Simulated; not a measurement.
# Rb4As: a trial structure relaxed

The task: take a trial cell of Rb4As to zero force and stress.

Method: DFT PBE, scalar-relativistic, plane waves, PAW.

2 further runs of the same task are left out: 1 that didn't finish, 1 set aside as unsound or not needed.

**1. Starting point**

It takes space group Pm-3m (No. 221, cubic). The conventional cell has a = 5.758 Å, b = 5.758 Å, c = 5.758 Å, α = 90.00°, β = 90.00°, γ = 90.00°. Rb (site symmetry 4/mmm) is surrounded by 2 As at 2.88 Å. Around Rb (site symmetry m-3m) lie 12 Rb at 4.07 Å. As (site symmetry m-3m) is surrounded by 6 Rb at 2.88 Å.

Coordinates:

```cif
data_structure
_symmetry_space_group_name_H-M 'Pm-3m'
_symmetry_Int_Tables_number 221
_cell_length_a 5.7576
_cell_length_b 5.7576
_cell_length_c 5.7576
_cell_angle_alpha 90.000
_cell_angle_beta 90.000
_cell_angle_gamma 90.000
_cell_volume 190.86
loop_
_atom_site_label
_atom_site_type_symbol
_atom_site_symmetry_multiplicity
_atom_site_Wyckoff_symbol
_atom_site_fract_x
_atom_site_fract_y
_atom_site_fract_z
_atom_site_occupancy
Rb1 Rb 3 d 0.50000 0.00000 0.00000 1
Rb2 Rb 1 b 0.50000 0.50000 0.50000 1
As1 As 1 a 0.00000 0.00000 0.00000 1
```

Recipe of the guess: species swapped into a database cell of Co4N (Pm-3m, No. 221), with Rb on the Co sites and As on the N sites. The dimensions are guesses.

**2. A first look at the guess**

input.yaml reads:

```yaml
crystal:
  lattice:
    - [5.75760243, 0.0, 0.0]
    - [0.0, 5.75760243, 0.0]
    - [0.0, 0.0, 5.75760243]
  atoms:
    - { symbol: Rb, position: [0.5, 0.0, 0.0] }
    - { symbol: Rb, position: [0.0, 0.5, 0.0] }
    - { symbol: Rb, position: [0.0, 0.0, 0.5] }
    - { symbol: Rb, position: [0.5, 0.5, 0.5] }
    - { symbol: As, position: [0.0, 0.0, 0.0] }
basis:
  ecutwfc: 420
kpoints:
  mp_grid: { grid: [4, 4, 4] }
hamiltonian:
  xc: pbe
scf:
  occupations: { method: gaussian, width: 0.1 }
  lower_state_search: "off"
output:
  forces: true
  stress: true
  eigenvalues: true
```

The run is started by

```sh
> dft run input.yaml --threads 1 --pin off --max-ram 2048MiB --backend cpu --events-out ev --progress --plain --runs-dir out
```

Output (excerpt; [...] marks lines left out):

```text
Warning: RAYON_NUM_THREADS=1 ignored (pool sized by the plan → 1); use --threads N
[...]
Pseudopotentials: kind: paw
Pseudopotential: Rb, paw, valence charge 9, recommended cutoff 420 eV (normal), Rb.paw
Pseudopotential: As, paw, valence charge 15, recommended cutoff 420 eV (normal), As.paw
Functional definition: PBE
[...]
Crystal: 5 atoms, lattice volume = 190.864 Å³
Basis set: ecut = 420 eV, 3743 PW (Γ), exchange–correlation on 80×80×80 points (8 copies of the dense FFT grid, shifted against one another)
Bands: 31, of which v1, the nominal top of the filled ones, is band 26 counted from 1 (25 counted from 0)
Symmetry: 48 space group operations
Space group: Pm-3m (ITA 221), of the structure as read, at distance tolerance 5.8e-5 Å
[...]
SCF converged after 8 iterations
Free energy (F): -17922.765826 eV
[...]
E sigma→0 (E₀):  -17922.749686 eV
Entropy (-TS):   -0.032279 eV (-6.456 meV/atom)
Fermi energy:    6.662092 eV
[...]
--- Forces (eV/Å), atoms counted from 1 ---
  atom   1  Rb    -0.00000000    -0.00000000     0.00000000
  atom   2  Rb    -0.00000000     0.00000000    -0.00000000
  atom   3  Rb    -0.00000000     0.00000000     0.00000000
  atom   4  Rb     0.00000000     0.00000000    -0.00000000
  atom   5  As    -0.00000000     0.00000000     0.00000000
[...]
--- Stress (GPa, compression-positive) ---
       11.319866      -0.000000       0.000000
       -0.000000      11.319866       0.000000
        0.000000       0.000000      11.319866
  P = ⅓ Tr σ = 11.3199 GPa (113.199 kbar)
--- Band table (eV; the first three rows and the last of 10) ---
[...]
```

Wall time 3.6 s (1 thread of Arm Neoverse V2, shared host); peak memory 0.39 GiB.

From the probe: pressure 11.3 GPa, largest force 0.00 eV/Å, gap on this mesh none (metal). A cheap, loose relaxation comes first.

(Part 1 of 3 ends here.)
